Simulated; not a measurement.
# MnCuO2 (C2/m): which magnetic order lies lowest, part 3 of 3

Aim: compare the state of MnCuO2 (C2/m) with parallel moments with one other state at the same geometry.

DFT PBE, scalar-relativistic, plane waves, PAW. The steps go on from the part before.

## 5. Relaxing the chosen order

input.yaml reads:

```yaml
crystal:
  lattice:
    - [1.4211991438, 2.908710603, -5.7243556233]
    - [1.4211991438, -2.908710603, -5.7243556233]
    - [-5.724034642, 0.0, -0.03410746]
  atoms:
    - { symbol: Mn, position: [0.0, 0.0, 0.0], spin: 3.46 }
    - { symbol: Cu, position: [-0.25, -0.25, -0.5], spin: 0.05 }
    - { symbol: O, position: [-0.410316003, -0.410316003, -0.5923544347] }
    - { symbol: O, position: [-0.089683997, -0.089683997, -0.4076455653] }
    - { symbol: Mn, position: [0.75, 0.25, 0.5], spin: 3.46 }
    - { symbol: Cu, position: [0.5, 0.0, 0.0], spin: 0.05 }
    - { symbol: O, position: [0.339683997, -0.160316003, -0.0923544347] }
    - { symbol: O, position: [0.660316003, 0.160316003, 0.0923544347] }
    - { symbol: Mn, position: [0.25, 0.75, 0.5], spin: -3.46 }
    - { symbol: Cu, position: [0.0, 0.5, 0.0], spin: -0.05 }
    - { symbol: O, position: [-0.160316003, 0.339683997, -0.0923544347] }
    - { symbol: O, position: [0.160316003, 0.660316003, 0.0923544347] }
    - { symbol: Mn, position: [0.5, 0.5, 0.0], spin: -3.46 }
    - { symbol: Cu, position: [0.25, 0.25, -0.5], spin: -0.05 }
    - { symbol: O, position: [0.089683997, 0.089683997, -0.5923544347] }
    - { symbol: O, position: [0.410316003, 0.410316003, -0.4076455653] }
basis:
  ecutwfc: 420
  ecutrho_ratio: 4
kpoints:
  mp_grid: { grid: [6, 6, 4] }
hamiltonian:
  xc: pbe
  pseudopotentials: { kind: paw, frozen_core: stored }
scf:
  occupations: { method: gaussian, width: 0.05 }
  lower_state_search: "off"
output:
  forces: true
  stress: true
  eigenvalues: true
  populations: true
magnetization:
  spin_polarized: true
relax:
  f_tol: 0.01
  max_steps: 30
  cell: { stress_tol: 0.05 }
checkpoint:
  read: start.run
  write: ck
  compress: false
  write_wavefunctions: false
  write_every: 100000
```

The run starts from a saved state of the same cell, the folder start.run.

Started as:

```sh
dft run input.yaml --threads 4 --pin off --max-ram 10240MiB --backend cpu --events-out ev --progress --plain --runs-dir out
```

What it wrote:

```text
Warning: checkpoint.read: spin seed differs: saved 18c1d2781b37…, current ef4381d018bb…; the loaded state replaces the seed-built initial guess (but the starting_ns of a DFT+U solve that opens without the state's occupation matrices), so the run may converge into the producing seed's basin, or, where the symmetry group that follows from this deck's starting moments and starting_ns does not hold the saved magnetisation, lose that magnetisation at its first build. Where atoms have moved since the state was saved, this difference can also decide whether moments are moved with them. A self-consistent run of this deck without the state starts from its starting moments and, under a DFT+U term, its starting_ns
Warning: RAYON_NUM_THREADS=4 ignored (pool sized by the plan → 4); use --threads N
Engine: dft, x86_64-unknown-linux-gnu
Pseudopotentials: kind: paw
Pseudopotential: Mn, paw, valence charge 15, recommended cutoff 420 eV (normal), Mn.paw
Pseudopotential: Cu, paw, valence charge 19, recommended cutoff 420 eV (normal), Cu.paw
Pseudopotential: O, paw, valence charge 6, recommended cutoff 420 eV (normal), O.paw
Functional definition: PBE
  parameter kappa = 0.804
  parameter beta = 0.06672455060314922
  exchange = pbe_x(kappa = kappa, mu = beta*pi^2/3)
  correlation = pbe_c(beta = beta)
Crystal: 16 atoms, lattice volume = 190.898 Å³
Basis set: ecut = 420 eV, 3723 PW (Γ), exchange–correlation on 90×90×80 points (8 copies of the dense FFT grid, shifted against one another)
Bands: 119, of which v1, the nominal top of the filled ones, is band 92 counted from 1 (91 counted from 0)
Symmetry: 2 space group operations
Space group: Cc (ITA 9), of the structure as read, at distance tolerance 5.8e-5 Å
Magnetic group: BNS 9.41 (UNI 48), of the structure as read, at distance tolerance 5.8e-5 Å
k-points: 47 of 144 (time reversal used)
Non-local potential: Mn, projectors of the file, l = 0: 3, l = 1: 2, l = 2: 3, l = 3: 1
Non-local potential: Cu, projectors of the file, l = 0: 3, l = 1: 2, l = 2: 3, l = 3: 1
Non-local potential: O, projectors of the file, l = 0: 2, l = 1: 2, l = 2: 1
PAW form: soft (Blöchl's): semilocal exchange-correlation on the pseudo side does not see the compensation charge
PAW one-centre angular grid: Mn, 590 points (default); XC on 64 Gauss nodes
PAW one-centre angular grid: Cu, 590 points (default); XC on 64 Gauss nodes
PAW one-centre angular grid: O, 110 points (default); XC on 64 Gauss nodes
Initial density: read from a saved state, or passed on in memory by an earlier SCF of this step, an earlier step, the calling program or the single point that the run made first
Stability of the state it starts from, as read at its close in the collinear treatment: not read negative (Ritz values of 1 − χ₀K, real part plus size of imaginary part, from 0.74 to 0.92, by its mixing steps under the symmetry group of the SCF that read it); its run was given moments
Starting moments: Σ|m| = 14.04 μB on 8 of 16 sites; this step starts from the density that it was given
Initial wavefunctions: pseudopotential atomic-orbital guess
Functional: x = pbe(κ = 0.804, μ = 0.2195149727645171), c = pbe(β = 0.06672455060314922)
the translation (0.5, 0.5, 0) carries every atom to within crystal.symmetry.tolerance of an atom of its element with the starting moment reversed, but both spin channels are solved: the run starts from a saved state that isn't shown to keep it, or this solve from the single point that its walk made first
iter 1 solved again at ethr=1.27e-7 eV; its pass at ethr=3.10e-3 eV (dr2=2.34e-4 eV) is discarded
SCF iter   1: F=—  HF=-46635.159328 eV  |F-HF|=—  |Δ(HF+E_count)|=         —  Δρ=3.48e-6 (↑3.48e-6 ↓3.38e-6)  dr2=3.64e-8  dr2_m=5.64e-9  M=0.000 μB ∫|m|=15.485 μB  β_m=0.30  ethr=1.27e-7  ⟨swp⟩=3.0  Hψ=69021  notcnv=0
eigensolver tolerance schedule: the retry pair's looser diagonalisation over-reported the residual by 6413.83 of it (diagonalisation noise at 0.36 of the residual, at the tolerance the schedule requests for it); recorded, not acted on — ethr = c·dr2/N_el stays at c = 1.0e-1
preconditioner: auto → Resta (q_TF=auto, 2.712 Å⁻¹)  ε∞=9.3  [insulator: Δε(μ)=0.877 eV  Ē_g=10.198 eV  σ=0.050 eV  W_gap=1.00  n_scr=68 (ndim 8)  ℏωp=29.4 eV  f_vac=0.033  D(μ)=0.00/eV (n_scr^D=0)  ε∞_Penn≈9.3]
spin=Collinear: Resta preconditioning applied to the charge; magnetization (m = ρ↑ − ρ↓) channel mixes plain (no charge-response kernel on spin).
SCF iter   2: F=—  HF=-46635.159251 eV  |F-HF|=—  |Δ(HF+E_count)|=   7.69e-5  Δρ=1.95e-6 (↑1.95e-6 ↓1.94e-6)  dr2=6.75e-9  dr2_m=3.10e-9  M=0.000 μB ∫|m|=15.485 μB  β_m=0.35  ethr=1.98e-11  ⟨swp⟩=7.0  Hψ=44124  notcnv=0
SCF iter   3: F=-46635.159251 eV  HF=-46635.159251 eV  |F-HF|=4.78e-9  |Δ(HF+E_count)|=   5.00e-9  Δρ=1.47e-6 (↑1.45e-6 ↓1.47e-6)  dr2=5.95e-9  dr2_m=1.60e-9  M=0.000 μB ∫|m|=15.485 μB  ethr=3.67e-12  ⟨swp⟩=1.0  Hψ=25218  notcnv=0
SCF 1 converged in 3 iterations: F = -46635.159251 eV  dr2 = 5.95e-9
relax step   1: F+E_penalty+E_count = -46635.15925088 eV  Δ(F+E_penalty+E_count) = +0.000e0 eV  max|allowed force component| = 1.037e-1 eV/Å  Δτ_max = 0.0000 Å  P = -1.302 GPa  Ω = 190.898 Å³  (3 SCF iters, dr2 threshold 1.00e-7 eV, accepted)
[... from here on, the SCF cycles and remarks between the steps are left out ...]
relax step   2: F+E_penalty+E_count = -46635.17664231 eV  Δ(F+E_penalty+E_count) = -1.739e-2 eV  max|allowed force component| = 8.040e-2 eV/Å  Δτ_max = 0.0109 Å  P = -0.546 GPa  Ω = 189.683 Å³  energy of the carried Pulay correction = +4.200e-3 eV  (7 SCF iters, dr2 threshold 1.60e-6 eV, accepted)
relax step   3: F+E_penalty+E_count = -46635.18424957 eV  Δ(F+E_penalty+E_count) = -7.607e-3 eV  max|allowed force component| = 2.344e-2 eV/Å  Δτ_max = 0.0059 Å  P = +0.108 GPa  Ω = 189.006 Å³  energy of the carried Pulay correction = +6.551e-3 eV  (7 SCF iters, dr2 threshold 1.60e-6 eV, accepted)
relax step   4: F+E_penalty+E_count = -46635.18418161 eV  Δ(F+E_penalty+E_count) = +6.795e-5 eV  max|allowed force component| = 7.995e-3 eV/Å  Δτ_max = 0.0041 Å  P = +0.078 GPa  Ω = 189.245 Å³  energy of the carried Pulay correction = +5.720e-3 eV  (6 SCF iters, dr2 threshold 1.90e-7 eV, accepted)
relax step   5: F+E_penalty+E_count = -46635.18377912 eV  Δ(F+E_penalty+E_count) = +4.025e-4 eV  max|allowed force component| = 4.995e-3 eV/Å  Δτ_max = 0.0038 Å  P = +0.017 GPa  Ω = 189.425 Å³  energy of the carried Pulay correction = +5.095e-3 eV  (9 SCF iters, dr2 threshold 3.49e-8 eV, accepted)
relax step   6: F+E_penalty+E_count = -46635.17926177 eV  Δ(F+E_penalty+E_count) = +4.517e-3 eV  max|allowed force component| = 4.881e-3 eV/Å  Δτ_max = 0.0000 Å  P = -0.023 GPa  Ω = 189.425 Å³  stress off target by 5.03e-2 GPa  SCF on the basis re-selected at this cell (its energy is not comparable with the rows above)  (9 SCF iters)
relax step   7: F+E_penalty+E_count = -46635.17937216 eV  Δ(F+E_penalty+E_count) = -1.104e-4 eV  max|allowed force component| = 2.190e-3 eV/Å  Δτ_max = 0.0013 Å  P = -0.012 GPa  Ω = 189.406 Å³  energy of the carried Pulay correction = +6.683e-5 eV  (6 SCF iters, dr2 threshold 6.32e-9 eV, accepted)
relax step   8: F+E_penalty+E_count = -46635.17934927 eV  Δ(F+E_penalty+E_count) = +2.289e-5 eV  max|allowed force component| = 2.177e-3 eV/Å  Δτ_max = 0.0000 Å  P = -0.013 GPa  Ω = 189.406 Å³  stress off target by 3.32e-2 GPa  SCF on the basis re-selected at this cell (its energy is not comparable with the rows above)  (7 SCF iters)
basis re-selected at this cell: Δ(F+E_penalty+E_count) = +2.289e-5 eV, ΔP = -0.001 GPa vs the last step (what re-selecting the basis moved, of the pressure what is left beyond the Pulay correction that the steps carried, after the strain that the cell walked since its last selection, with what the two solves' SCF thresholds leave and, on support functions, any second-order correction that the steps lacked; it is no measure of the basis error at this ecutwfc). This SCF's stress stands 3.32e-2 GPa from its target on what of the cell is left free (relax.cell.stress_tol is 5.00e-2 GPa) and its largest allowed force component is 2.18e-3 eV/Å (relax.f_tol is 1.00e-2 eV/Å): within both
SCF converged after 7 iterations
Magnetization: 0.0000 μB (92.0000 up, 92.0000 down)
Absolute magnetization: 15.4632 μB (∫|ρ↑−ρ↓|, with the PAW one-centre terms)
Spin contamination: 7.8185 ħ² per cell (⟨S²⟩ above its minimum at these occupations)
Per-site moments (μB) at R_I (Å): [(3.114974494222511, 0.7949548979170825), (1.9236672583757747e-10, 0.7598900802432246), (-0.034807958290898784, 0.7598900804007688), (0.03480795784579858, 0.7598900802432246), (3.1149744942225106, 0.7949548979170817), (1.9236762966453382e-10, 0.7598900802432246), (-0.03480795829089796, 0.7598900804007688), (0.034807957845798196, 0.7598900802432246), (-3.114974497025249, 0.7949548990125987), (4.178757559691306e-10, 0.7598898941268024), (0.034807936388318785, 0.7598898945784149), (-0.03480793591512318, 0.7598898941268024), (-3.114974497025251, 0.7949548990125992), (4.178749528561784e-10, 0.7598898941268027), (0.03480793638831856, 0.7598898945784148), (-0.03480793591512303, 0.7598898941268027)]
Free energy (F): -46635.179349 eV
Harris-Foulkes:  -46635.179349 eV  (|F-HF|=7.28e-12)
Internal energy: -46635.179349 eV  (E = F + TS)
E sigma→0 (E₀):  -46635.179349 eV
Fermi energy:    10.768601 eV
--- Per-component energies (eV) ---
  E_band       = -3086.100196
  E_kinetic    = 3787.118564
  E_local      = -30952.151388  (includes V_loc(G=0)·N_el)
  E_nonlocal   = 2944.421121
  E_hartree    = 13110.202914
  E_xc         = -1387.555261
  E_vxc        = -1776.456253  (∫ρ·V_xc dr)
  E_paw        = -13131.943947  (= ΣΔE_a)
  E_vpaw       = -3309.458138  (= ΣTr[D̂ρ^β])
  E_aug_tail   = 0.020618  (compensation charges beyond the density's cutoff)
  E_ewald      = -21005.291970
  E_smearing   = -0.000000  (= −TS)
  E_closure    = 0.000000  (closes the sum)
  Σ components = -46635.179349   (vs F -46635.179349, Δ=0.00e0)
--- Forces (eV/Å), atoms counted from 1 ---
  atom   1  Mn     0.00000018    -0.00204718    -0.00000020
  atom   2  Cu    -0.00000001    -0.00019739    -0.00000001
  atom   3  O     -0.00028053    -0.00098168    -0.00217695
  atom   4  O      0.00028055    -0.00098169     0.00217690
  atom   5  Mn     0.00000018     0.00204718    -0.00000020
  atom   6  Cu    -0.00000001     0.00019739    -0.00000001
  atom   7  O     -0.00028053     0.00098168    -0.00217695
  atom   8  O      0.00028055     0.00098169     0.00217690
  atom   9  Mn    -0.00000019     0.00204711     0.00000026
  atom  10  Cu     0.00000001     0.00019743     0.00000001
  atom  11  O     -0.00028016     0.00098258    -0.00217004
  atom  12  O      0.00028015     0.00098258     0.00217004
  atom  13  Mn    -0.00000019    -0.00204711     0.00000026
  atom  14  Cu     0.00000001    -0.00019743     0.00000001
  atom  15  O     -0.00028016    -0.00098258    -0.00217004
  atom  16  O      0.00028015    -0.00098258     0.00217004
  max |Σ_I F_I| component: 2.08e-8 eV/Å
--- Stress (GPa, compression-positive) ---
       -0.011638       0.000000      -0.012111
        0.000000       0.000079       0.000000
       -0.012111       0.000000      -0.026432
  P = ⅓ Tr σ = -0.0127 GPa (-0.127 kbar)
--- Band table (eV; the first three rows and the last of 94) ---
  k-point 0 ↑: bands = ["-101.4395", "-101.4393", "-101.4387", "-101.4387", "-71.2469", "-71.2453", "-67.2782", "-67.2763", "-59.0105", "-59.0101", "-59.0094", "-59.0094", "-58.7742", "-58.7742", "-58.7623", "-58.7615", "-58.7117", "-58.7083", "-58.7082", "-58.7073", "-40.0611", "-40.0576", "-40.0425", "-40.0391", "-39.8321", "-39.8184", "-36.3934", "-36.3890", "-36.3883", "-36.3826", "-35.5156", "-35.5001", "-9.4332", "-8.7413", "-8.3579", "-8.3526", "-8.2342", "-8.2128", "-8.1713", "-8.1042", "2.6059", "2.9568", "3.8601", "3.8707", "3.9209", "3.9636", "4.5053", "4.8218", "4.8549", "4.8758", "4.9590", "5.1572", "5.2714", "5.3637", "5.3669", "5.8007", "5.8590", "6.2241", "6.2870", "6.5513", "6.6110", "6.8426", "7.0603", "7.5760", "7.6396", "7.7439", "8.0206", "8.0218", "8.1273", "8.1537", "8.1685", "8.2828", "8.3117", "8.3476", "8.3645", "8.5472", "8.6244", "8.6640", "8.6744", "8.6910", "8.7097", "8.7197", "8.9489", "8.9900", "9.0865", "9.1706", "9.1803", "9.5989", "9.8392", "9.9304", "9.9834", "10.1332", "11.7017", "11.8171", "12.0328", "12.0402", "12.1378", "12.1731", "12.2401", "12.3207", "12.5578", "12.9100", "13.0632", "13.2537", "13.6337", "13.6712", "14.2626", "14.2769", "16.1101", "16.6486", "17.6720", "17.7054", "18.4863", "19.3297", "19.4109", "19.4588", "20.2753", "20.3931", "21.1977"]
[... 3 lines left out ...]
--- Relaxed structure (6 steps of the walk, 6 accepted, 2 SCFs on fresh bases) ---
  F+E_penalty+E_count = -46635.17934927 eV   max|allowed force component| = 2.177e-3 eV/Å   (the final SCF, on the basis selected at the relaxed cell)
  cell:  # Å, volume = 189.4065 Å³
    - [1.4203465917069795, 2.880715478510973, -5.7407302643932905]
    - [1.4203465917069795, -2.880715478510973, -5.7407302643932905]
    - [-5.718286004118378, -1.0595043811493709e-19, -0.03363030164638579]
  atoms:
    - { symbol: Mn, position: [0.00277380281797023, -0.0027737968005832852, -2.5794671331879266e-9] }
    - { symbol: Cu, position: [-0.2517744040083944, -0.24822559624062107, -0.5000000009023322] }
    - { symbol: O, position: [-0.412182966608718, -0.40801845296483036, -0.5898522377547115] }
    - { symbol: O, position: [-0.09198154741597167, -0.08781703361932175, -0.410147762903946] }
    - { symbol: Mn, position: [0.747226203199417, 0.2527738028179702, 0.4999999974205328] }
    - { symbol: Cu, position: [0.5017744037593791, -0.0017744040083943757, -9.023322783408005e-10] }
    - { symbol: O, position: [0.3419815470351698, -0.16218296660871792, -0.08985223775471159] }
    - { symbol: O, position: [0.6621829663806784, 0.1580184525840283, 0.08985223709605397] }
    - { symbol: Mn, position: [0.24722619774440596, 0.7527737967578152, 0.5000000032769116] }
    - { symbol: Cu, position: [0.0017743577916995712, 0.4982256423672633, 7.578845190314709e-10] }
    - { symbol: O, position: [-0.15801844414641747, 0.3378171013917907, -0.08985216404849089] }
    - { symbol: O, position: [0.16218289870153857, 0.6580184442323749, 0.08985216415415213] }
    - { symbol: Mn, position: [0.502773796757815, 0.4972261977444061, 3.2769116586894853e-9] }
    - { symbol: Cu, position: [0.2482256423672632, 0.2517743577916996, -0.49999999924211536] }
    - { symbol: O, position: [0.08781710139179062, 0.09198155585358263, -0.5898521640484907] }
    - { symbol: O, position: [0.4080184442323748, 0.4121828987015387, -0.4101478358458478] }
--- Löwdin populations: 16 sites ---
  site symbol       q [e]    m [muB]
     0     Mn     13.7092     3.6031
     1     Cu     18.4075    -0.0000
     2      O      6.8512    -0.0443
     3      O      6.8512     0.0443
     4     Mn     13.7092     3.6031
     5     Cu     18.4075    -0.0000
     6      O      6.8512    -0.0443
     7      O      6.8512     0.0443
     8     Mn     13.7092    -3.6031
     9     Cu     18.4075     0.0000
    10      O      6.8512     0.0443
    11      O      6.8512    -0.0443
    12     Mn     13.7092    -3.6031
    13     Cu     18.4075     0.0000
    14      O      6.8512     0.0443
    15      O      6.8512    -0.0443
  spilling = 0.003931 (of n_electrons = 184.000000)
```

Wall time 20 min (4 threads of AMD EPYC (Zen 3), shared host); peak memory 1.9 GiB.

How the relaxation went:

```
step  energy from step 1 (meV/atom)  largest force component (eV/Å)  pressure (GPa)  volume (Å³/atom)
   1                            0.0                           0.104           -1.30            11.931
   2                           -1.1                           0.080           -0.55            11.855
   3                           -1.6                           0.023            0.11            11.813
   4                           -1.6                           0.008            0.08            11.828
   5                           -1.5                           0.005            0.02            11.839
   6                           -1.3                           0.005           -0.02            11.839
   7                           -1.3                           0.002           -0.01            11.838
   8                           -1.3                           0.002           -0.01            11.838
```

Step 1 is the start. Step 6 repeats a cell on a basis chosen anew, so the energy can jump there without a move. Step 8 repeats the geometry before it on a plane-wave basis chosen anew for the final cell, which leaves the energy as it was.

Result: volume 11.838 Å³/atom, pressure -0.01 GPa, gap on the mesh 0.94 eV, moments in the atoms' spheres Mn 3.11, -3.11 μB.

## 6. Outcome

This closing draws on all 3 parts.

| quantity | value |
| --- | --- |
| orders tried | 2 |
| lowest | antiferromagnetic, propagation vector (1, -1/2, 1/2) |
| largest moment there | 3.15 μB |
| next above it | ferromagnetic, 18.5 meV/atom |
| volume in the chosen order | 11.84 Å³/atom at -0.01 GPa |

In words: Of the orders that kept their pattern, the lowest is: antiferromagnetic, propagation vector (1, -1/2, 1/2). The next lies 18.5 meV/atom higher. Under stress at this geometry, and so lower once relaxed: antiferromagnetic, propagation vector (1, -1/2, 1/2) (-1.3 GPa). Only these orders were tried, at zero temperature; the one found in experiment may not be among them.
